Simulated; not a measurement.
# FeCo3: tests of the settings, part 2 of 4

The task, for FeCo3: sweep the mixing preconditioner.

DFT PBEsol, scalar-relativistic, plane waves, PAW.

## (4) Mixing preconditioner set to ldos

File input.yaml:

```yaml
crystal:
  lattice:
    - [2.46601, 0.0, 0.0]
    - [0.0, 2.46601, 0.0]
    - [0.0, 0.0, 7.063459]
  atoms:
    - { symbol: Fe, position: [0.0, 0.0, 0.0], spin: 2.67 }
    - { symbol: Co, position: [0.5, 0.5, 0.745404], spin: 1.82 }
    - { symbol: Co, position: [0.0, 0.0, 0.5], spin: 1.9 }
    - { symbol: Co, position: [0.5, 0.5, 0.254596], spin: 1.82 }
basis:
  ecutwfc: 420
kpoints:
  mp_grid: { grid: [16, 16, 6] }
hamiltonian:
  xc: pbesol
scf:
  occupations: { method: gaussian, width: 0.1 }
  mixing: { preconditioner: ldos }
  max_iter: 120
  lower_state_search: "off"
  initial_density: { chi_scale: 0, normalization: atom }
output:
  forces: true
  stress: true
  eigenvalues: true
  populations: true
magnetization:
  spin_polarized: true
```

Started as:

```sh
$ dft run input.yaml --threads 1 --pin off --max-ram 2560MiB --backend cpu --events-out ev --progress --plain --runs-dir out
```

Log:

```text
Warning: RAYON_NUM_THREADS=1 ignored (pool sized by the plan → 1); use --threads N
Engine: dft, x86_64-unknown-linux-gnu
Pseudopotentials: kind: paw
Pseudopotential: Fe, paw, valence charge 16, recommended cutoff 420 eV (normal), Fe.paw
Pseudopotential: Co, paw, valence charge 17, recommended cutoff 420 eV (normal), Co.paw
Functional definition: PBEsol
  exchange = pbesol_x
  correlation = pbesol_c
Crystal: 4 atoms, lattice volume = 42.954 Å³
Basis set: ecut = 420 eV, 807 PW (Γ), exchange–correlation on 36×36×96 points (8 copies of the dense FFT grid, shifted against one another)
Bands: 46, of which v1, the nominal top of the filled ones, is band 34 counted from 1 (33 counted from 0)
Symmetry: 16 space group operations
Space group: P4/mmm (ITA 123), of the structure as read, at distance tolerance 3.5e-5 Å
Magnetic group: BNS 123.339 (UNI 999), of the structure as read, at distance tolerance 3.5e-5 Å
k-points: 180 of 1536
Non-local potential: Fe, projectors of the file, l = 0: 3, l = 1: 2, l = 2: 3, l = 3: 1
Non-local potential: Co, projectors of the file, l = 0: 3, l = 1: 2, l = 2: 3, l = 3: 1
PAW form: soft (Blöchl's): semilocal exchange-correlation on the pseudo side does not see the compensation charge
PAW frozen core: Fe, regenerated for the run's functional, and the local potential with it (the file was generated under x = pbe(κ = 0.804, μ = 0.2195149727645171), c = pbe(β = 0.06672455060314922))
PAW frozen core: Co, regenerated for the run's functional, and the local potential with it (the file was generated under x = pbe(κ = 0.804, μ = 0.2195149727645171), c = pbe(β = 0.06672455060314922))
PAW one-centre angular grid: Fe, 590 points (default); XC on 64 Gauss nodes
PAW one-centre angular grid: Co, 590 points (default); XC on 64 Gauss nodes
Initial density: superposition of atomic densities (neutral atoms: chi_scale 0, normalization atom)
Starting moments: Σ|m| = 8.21 μB on 4 of 4 sites
Initial wavefunctions: pseudopotential atomic-orbital guess
Functional: x = pbesol(κ = 0.804, μ = 0.12345679012345678), c = pbesol(β = 0.046)
spin=Collinear: LDOS preconditioning applied to the charge; magnetization (m = ρ↑ − ρ↓) channel mixes plain (no charge-response kernel on spin).
iter 1 solved again at ethr=2.49e-3 eV; its pass at ethr=3.10e-3 eV (dr2=1.67e0 eV) is discarded
SCF iter   1: F=—  HF=-19727.600186 eV  |F-HF|=—  |Δ(HF+E_count)|=         —  Δρ=5.47e-2 (↑3.75e-2 ↓5.47e-2)  dr2=1.67e0  dr2_m=2.36e-1  M=7.189 μB ∫|m|=7.297 μB  β_m=0.30  ethr=2.49e-3  ⟨swp⟩=1.6  Hψ=73373  notcnv=0
SCF iter   2: F=—  HF=-19727.498478 eV  |F-HF|=—  |Δ(HF+E_count)|=   1.02e-1  Δρ=2.41e-2 (↑1.92e-2 ↓2.41e-2)  dr2=1.70e-1  dr2_m=1.42e-1  M=7.221 μB ∫|m|=7.400 μB  β_m=0.30  ethr=2.49e-3  ⟨swp⟩=2.1  Hψ=25989  notcnv=0
SCF iter   3: F=—  HF=-19727.574874 eV  |F-HF|=—  |Δ(HF+E_count)|=   7.64e-2  Δρ=1.95e-2 (↑1.43e-2 ↓1.95e-2)  dr2=1.37e-1  dr2_m=8.27e-2  M=7.210 μB ∫|m|=7.443 μB  β_m=0.30  ethr=2.54e-4  ⟨swp⟩=2.0  Hψ=22135  notcnv=0  defer=904
SCF iter   4: F=—  HF=-19727.618208 eV  |F-HF|=—  |Δ(HF+E_count)|=   4.33e-2  Δρ=1.48e-2 (↑1.48e-2 ↓1.10e-2)  dr2=7.48e-2  dr2_m=5.61e-2  M=7.207 μB ∫|m|=7.484 μB  β_m=0.30  ethr=2.05e-4  ⟨swp⟩=2.2  Hψ=23345  notcnv=0  defer=929
SCF iter   5: F=—  HF=-19727.649984 eV  |F-HF|=—  |Δ(HF+E_count)|=   3.18e-2  Δρ=1.13e-2 (↑9.79e-3 ↓1.13e-2)  dr2=1.63e-2  dr2_m=3.95e-2  M=7.224 μB ∫|m|=7.539 μB  β_m=1.00  ethr=1.12e-4  ⟨swp⟩=2.1  Hψ=19048  notcnv=0  defer=929
SCF iter   6: F=—  HF=-19727.666762 eV  |F-HF|=—  |Δ(HF+E_count)|=   1.68e-2  Δρ=4.33e-3 (↑3.94e-3 ↓4.33e-3)  dr2=3.69e-4  dr2_m=6.57e-3  M=7.219 μB ∫|m|=7.627 μB  β_m=0.30  ethr=2.43e-5  ⟨swp⟩=2.0  Hψ=23668  notcnv=0  defer=946
SCF iter   7: F=—  HF=-19727.678477 eV  |F-HF|=—  |Δ(HF+E_count)|=   1.17e-2  Δρ=4.15e-3 (↑3.45e-3 ↓4.15e-3)  dr2=5.39e-4  dr2_m=5.55e-3  M=7.229 μB ∫|m|=7.648 μB  β_m=0.30  ethr=5.51e-7  ⟨swp⟩=2.0  Hψ=27762  notcnv=0  defer=1170
SCF iter   8: F=—  HF=-19727.684604 eV  |F-HF|=—  |Δ(HF+E_count)|=   6.13e-3  Δρ=3.67e-3 (↑3.07e-3 ↓3.67e-3)  dr2=6.30e-4  dr2_m=4.31e-3  M=7.238 μB ∫|m|=7.664 μB  β_m=0.30  ethr=5.51e-7  ⟨swp⟩=2.0  Hψ=26198  notcnv=0  defer=1170
SCF iter   9: F=—  HF=-19727.688223 eV  |F-HF|=—  |Δ(HF+E_count)|=   3.62e-3  Δρ=3.28e-3 (↑3.28e-3 ↓2.58e-3)  dr2=8.70e-3  dr2_m=1.66e-3  M=7.236 μB ∫|m|=7.670 μB  β_m=1.00  ethr=5.51e-7  ⟨swp⟩=2.0  Hψ=27082  notcnv=0  defer=1180
SCF iter  10: F=—  HF=-19727.688573 eV  |F-HF|=—  |Δ(HF+E_count)|=   3.50e-4  Δρ=1.68e-3 (↑1.62e-3 ↓1.68e-3)  dr2=1.35e-5  dr2_m=1.07e-3  M=7.249 μB ∫|m|=7.694 μB  β_m=0.30  ethr=5.51e-7  ⟨swp⟩=2.0  Hψ=21585  notcnv=0  defer=1249
SCF iter  11: F=—  HF=-19727.690091 eV  |F-HF|=—  |Δ(HF+E_count)|=   1.52e-3  Δρ=1.92e-3 (↑1.37e-3 ↓1.92e-3)  dr2=2.48e-4  dr2_m=1.04e-3  M=7.255 μB ∫|m|=7.703 μB  β_m=0.30  ethr=2.02e-8  ⟨swp⟩=2.0  Hψ=27573  notcnv=0  defer=1309
SCF iter  12: F=—  HF=-19727.690894 eV  |F-HF|=—  |Δ(HF+E_count)|=   8.03e-4  Δρ=1.50e-3 (↑1.21e-3 ↓1.50e-3)  dr2=7.10e-5  dr2_m=7.15e-4  M=7.259 μB ∫|m|=7.709 μB  β_m=0.30  ethr=2.02e-8  ⟨swp⟩=2.0  Hψ=27108  notcnv=0  defer=1312
SCF iter  13: F=—  HF=-19727.691330 eV  |F-HF|=—  |Δ(HF+E_count)|=   4.35e-4  Δρ=1.50e-3 (↑1.02e-3 ↓1.50e-3)  dr2=2.07e-4  dr2_m=6.03e-4  M=7.262 μB ∫|m|=7.714 μB  β_m=0.30  ethr=2.02e-8  ⟨swp⟩=2.0  Hψ=26988  notcnv=0  defer=1327
SCF iter  14: F=—  HF=-19727.691591 eV  |F-HF|=—  |Δ(HF+E_count)|=   2.62e-4  Δρ=1.76e-3 (↑8.36e-4 ↓1.76e-3)  dr2=7.61e-4  dr2_m=5.80e-4  M=7.266 μB ∫|m|=7.719 μB  β_m=0.30  ethr=2.02e-8  ⟨swp⟩=2.0  Hψ=26356  notcnv=0  defer=1331
SCF iter  15: F=—  HF=-19727.691717 eV  |F-HF|=—  |Δ(HF+E_count)|=   1.25e-4  Δρ=1.40e-3 (↑6.86e-4 ↓1.40e-3)  dr2=5.00e-4  dr2_m=3.70e-4  M=7.268 μB ∫|m|=7.722 μB  β_m=0.30  ethr=2.02e-8  ⟨swp⟩=2.0  Hψ=24029  notcnv=0  defer=1336
Mixer restart at iter 15: flushing history
spin-set hold released at iteration 15 (site moments' squared step at or under half its running peak, from the soft ceiling on): the magnetisation degrees of freedom join the quasi-Newton model from the next iteration; the mixer history was flushed
SCF iter  16: F=—  HF=-19727.691782 eV  |F-HF|=—  |Δ(HF+E_count)|=   6.55e-5  Δρ=1.10e-3 (↑5.70e-4 ↓1.10e-3)  dr2=3.26e-4  dr2_m=2.34e-4  M=7.269 μB ∫|m|=7.725 μB  β_m=0.60  ethr=2.02e-8  ⟨swp⟩=2.0  Hψ=20467  notcnv=0  defer=1340
SCF iter  17: F=—  HF=-19727.691863 eV  |F-HF|=—  |Δ(HF+E_count)|=   8.10e-5  Δρ=1.82e-4 (↑1.71e-4 ↓1.82e-4)  dr2=2.17e-5  dr2_m=6.79e-6  M=7.274 μB ∫|m|=7.733 μB  β_m=0.82  ethr=2.02e-8  ⟨swp⟩=2.1  Hψ=27271  notcnv=0  defer=1340
SCF iter  18: F=—  HF=-19727.691866 eV  |F-HF|=—  |Δ(HF+E_count)|=   2.48e-6  Δρ=2.75e-4 (↑9.62e-5 ↓2.75e-4)  dr2=2.56e-5  dr2_m=9.24e-6  M=7.274 μB ∫|m|=7.734 μB  β_m=0.82  ethr=2.02e-8  ⟨swp⟩=2.0  Hψ=21062  notcnv=0  defer=1360
SCF iter  19: F=—  HF=-19727.691865 eV  |F-HF|=—  |Δ(HF+E_count)|=   5.52e-7  Δρ=1.47e-4 (↑4.93e-5 ↓1.47e-4)  dr2=9.60e-6  dr2_m=1.48e-6  M=7.274 μB ∫|m|=7.734 μB  β_m=0.91  ethr=2.02e-8  ⟨swp⟩=2.0  Hψ=21512  notcnv=0  defer=1360
SCF iter  20: F=—  HF=-19727.691866 eV  |F-HF|=—  |Δ(HF+E_count)|=   8.61e-7  Δρ=1.00e-4 (↑1.00e-4 ↓7.18e-5)  dr2=7.63e-6  dr2_m=2.17e-7  M=7.274 μB ∫|m|=7.734 μB  β_m=0.72  ethr=1.43e-8  ⟨swp⟩=2.0  Hψ=27026  notcnv=0  defer=1360
SCF iter  21: F=—  HF=-19727.691864 eV  |F-HF|=—  |Δ(HF+E_count)|=   1.67e-6  Δρ=3.73e-5 (↑3.61e-5 ↓3.73e-5)  dr2=1.59e-6  dr2_m=1.84e-8  M=7.274 μB ∫|m|=7.734 μB  β_m=0.55  ethr=1.14e-8  ⟨swp⟩=2.0  Hψ=26993  notcnv=0  defer=1363
SCF iter  22: F=—  HF=-19727.691864 eV  |F-HF|=—  |Δ(HF+E_count)|=   1.80e-7  Δρ=1.53e-5 (↑1.53e-5 ↓1.07e-5)  dr2=1.67e-7  dr2_m=1.36e-8  M=7.275 μB ∫|m|=7.734 μB  β_m=0.48  ethr=2.37e-9  ⟨swp⟩=2.0  Hψ=19926  notcnv=0  defer=1363
iter 23 met the thresholds in force, and the SCF goes on: an eigenvalue changes by 0.67 meV, over its tolerance of 0.50 meV (output.eigenvalues, Limitations)
SCF iter  23: F=-19727.691864 eV  HF=-19727.691864 eV  |F-HF|=9.95e-9  |Δ(HF+E_count)|=   8.08e-9  Δρ=7.15e-6 (↑4.09e-6 ↓7.15e-6)  dr2=1.57e-8  dr2_m=9.58e-9  M=7.275 μB ∫|m|=7.734 μB  β_m=0.74  ethr=1.49e-10  ⟨swp⟩=7.4  Hψ=58993  notcnv=0
SCF iter  24: F=-19727.691864 eV  HF=-19727.691864 eV  |F-HF|=6.38e-9  |Δ(HF+E_count)|=   4.19e-9  Δρ=4.15e-6 (↑1.52e-6 ↓4.15e-6)  dr2=6.88e-9  dr2_m=1.87e-9  M=7.274 μB ∫|m|=7.734 μB  ethr=2.35e-11  ⟨swp⟩=2.0  Hψ=43988  notcnv=0
SCF 1 converged in 24 iterations: F = -19727.691864 eV  dr2 = 6.88e-9
SCF converged after 24 iterations
an eigenvalue changed by more than its tolerance at an iteration that met the thresholds in force, so the SCF went on 1 time: the last check found none over its tolerance
Magnetization: 7.2745 μB (37.1372 up, 29.8628 down)
Absolute magnetization: 7.7357 μB (∫|ρ↑−ρ↓|, with the PAW one-centre terms)
Spin contamination: 0.1023 ħ² per cell (⟨S²⟩ above its minimum at these occupations)
Per-site moments (μB) at R_I (Å): [(2.426111609917776, 1.0172291249999998), (1.6584747689077959, 1.014220151917746), (1.7252383033886067, 1.014220151917746), (1.658474768907796, 1.014220151917746)]
Free energy (F): -19727.691864 eV
Harris-Foulkes:  -19727.691864 eV  (|F-HF|=6.38e-9)
Internal energy: -19727.670523 eV  (E = F + TS)
E sigma→0 (E₀):  -19727.681194 eV
Entropy (-TS):   -0.021341 eV (-5.335 meV/atom)
Fermi energy:    19.044692 eV
--- Per-component energies (eV) ---
  E_band       = -916.693740
  E_kinetic    = 1714.234212
  E_local      = -10485.364162  (includes V_loc(G=0)·N_el)
  E_nonlocal   = 1587.080070
  E_hartree    = 4395.960681
  E_xc         = -591.214695
  E_vxc        = -766.092369  (∫ρ·V_xc dr)
  E_paw        = -5782.808604  (= ΣΔE_a)
  E_vpaw       = -1758.470957  (= ΣTr[D̂ρ^β])
  E_aug_tail   = 0.001071  (compensation charges beyond the density's cutoff)
  E_ewald      = -10566.303556
  E_core_change = 0.744459  (= ΣΔE_core)
  E_smearing   = -0.021341  (= −TS)
  E_closure    = 0.000000  (closes the sum)
  Σ components = -19727.691864   (vs F -19727.691864, Δ=0.00e0)
--- Forces (eV/Å), atoms counted from 1 ---
  atom   1  Fe     0.00000000     0.00000000     0.00000000
  atom   2  Co     0.00000000     0.00000000    -0.16216542
  atom   3  Co    -0.00000000     0.00000000     0.00000000
  atom   4  Co     0.00000000     0.00000000     0.16216542
  max |Σ_I F_I| component: 7.10e-30 eV/Å
--- Stress (GPa, compression-positive) ---
       -2.505734       0.000000       0.000000
        0.000000      -2.505734       0.000000
        0.000000       0.000000      -2.882393
  P = ⅓ Tr σ = -2.6313 GPa (-26.313 kbar)
--- Band table (eV; the first three rows and the last of 360) ---
  k-point 0 ↑: bands = ["-76.8311", "-76.6777", "-76.6721", "-68.8756", "-40.3003", "-40.1222", "-40.1222", "-40.0524", "-39.9932", "-39.9829", "-39.9829", "-39.9667", "-39.9667", "-35.0830", "-34.8827", "-34.8827", "9.8598", "12.6735", "12.6957", "13.6386", "14.3317", "15.2972", "15.3067", "16.3601", "16.4133", "16.4133", "16.8043", "16.8220", "17.4023", "17.4023", "17.4759", "17.4759", "17.4837", "17.5112", "17.9107", "18.0219", "18.4379", "18.7888", "18.7888", "21.3162", "28.6540", "34.0931", "34.0931", "38.5085", "38.5346", "38.5346"]
  k-point 1 ↑: bands = ["-76.8311", "-76.6778", "-76.6720", "-68.8756", "-40.3002", "-40.1222", "-40.1222", "-40.0529", "-39.9928", "-39.9830", "-39.9830", "-39.9666", "-39.9666", "-35.0830", "-34.8827", "-34.8827", "9.9512", "11.9688", "13.2782", "13.6577", "14.3610", "15.0492", "15.5633", "16.3221", "16.4406", "16.4406", "16.8458", "17.0489", "17.1603", "17.1603", "17.4477", "17.5195", "17.7410", "17.7410", "17.8617", "18.0717", "18.4288", "18.7359", "18.7359", "20.8715", "29.2325", "34.2380", "34.2380", "36.6273", "37.3627", "37.3627"]
  k-point 2 ↑: bands = ["-76.8311", "-76.6778", "-76.6720", "-68.8756", "-40.3001", "-40.1222", "-40.1222", "-40.0537", "-39.9921", "-39.9831", "-39.9831", "-39.9664", "-39.9664", "-35.0830", "-34.8827", "-34.8827", "10.2197", "11.2779", "13.6056", "13.7079", "14.4440", "14.8259", "15.8136", "16.2118", "16.5165", "16.5165", "16.9303", "16.9303", "16.9984", "17.3428", "17.5389", "17.6855", "17.7968", "18.0377", "18.0377", "18.1386", "18.4072", "18.5886", "18.5886", "19.8500", "30.6620", "34.5599", "34.6602", "34.6602", "36.2767", "36.2767"]
  k-point 179 ↓: bands = ["-74.6946", "-74.6236", "-74.6236", "-65.9859", "-38.3053", "-38.3053", "-38.1884", "-38.1884", "-38.1545", "-38.1317", "-38.1317", "-38.0674", "-38.0667", "-32.4140", "-32.4140", "-32.2174", "15.2033", "15.2788", "15.4297", "15.6642", "15.8633", "15.8633", "16.1759", "16.1759", "18.6769", "18.6769", "18.8996", "18.8996", "19.8571", "19.8663", "20.0411", "20.4696", "20.5211", "20.5214", "20.7803", "21.6748", "24.2931", "24.2931", "24.4033", "24.4033", "29.8670", "29.9142", "30.2807", "30.4392", "31.5236", "31.5236"]
--- Löwdin populations: 4 sites ---
  site symbol       q [e]    m [muB]
     0     Fe     15.7937     2.4864
     1     Co     16.7671     1.6534
     2     Co     16.7715     1.7137
     3     Co     16.7671     1.6534
  spilling = 0.013440 (of n_electrons = 67.000000)
```

It took 42 s on 1 thread of Intel Xeon 6975P-C (Granite Rapids), shared host; peak memory 0.77 GiB.

Read-out: -4931.9203 eV/atom at zero smearing, pressure -2.63 GPa, largest force 0.162 eV/Å and no gap on the mesh. Site moments in spheres: Fe +2.43, Co +1.66 (×2), Co +1.73 μB; cell moment 7.27 μB.

(Part 2 of 4 ends here.)
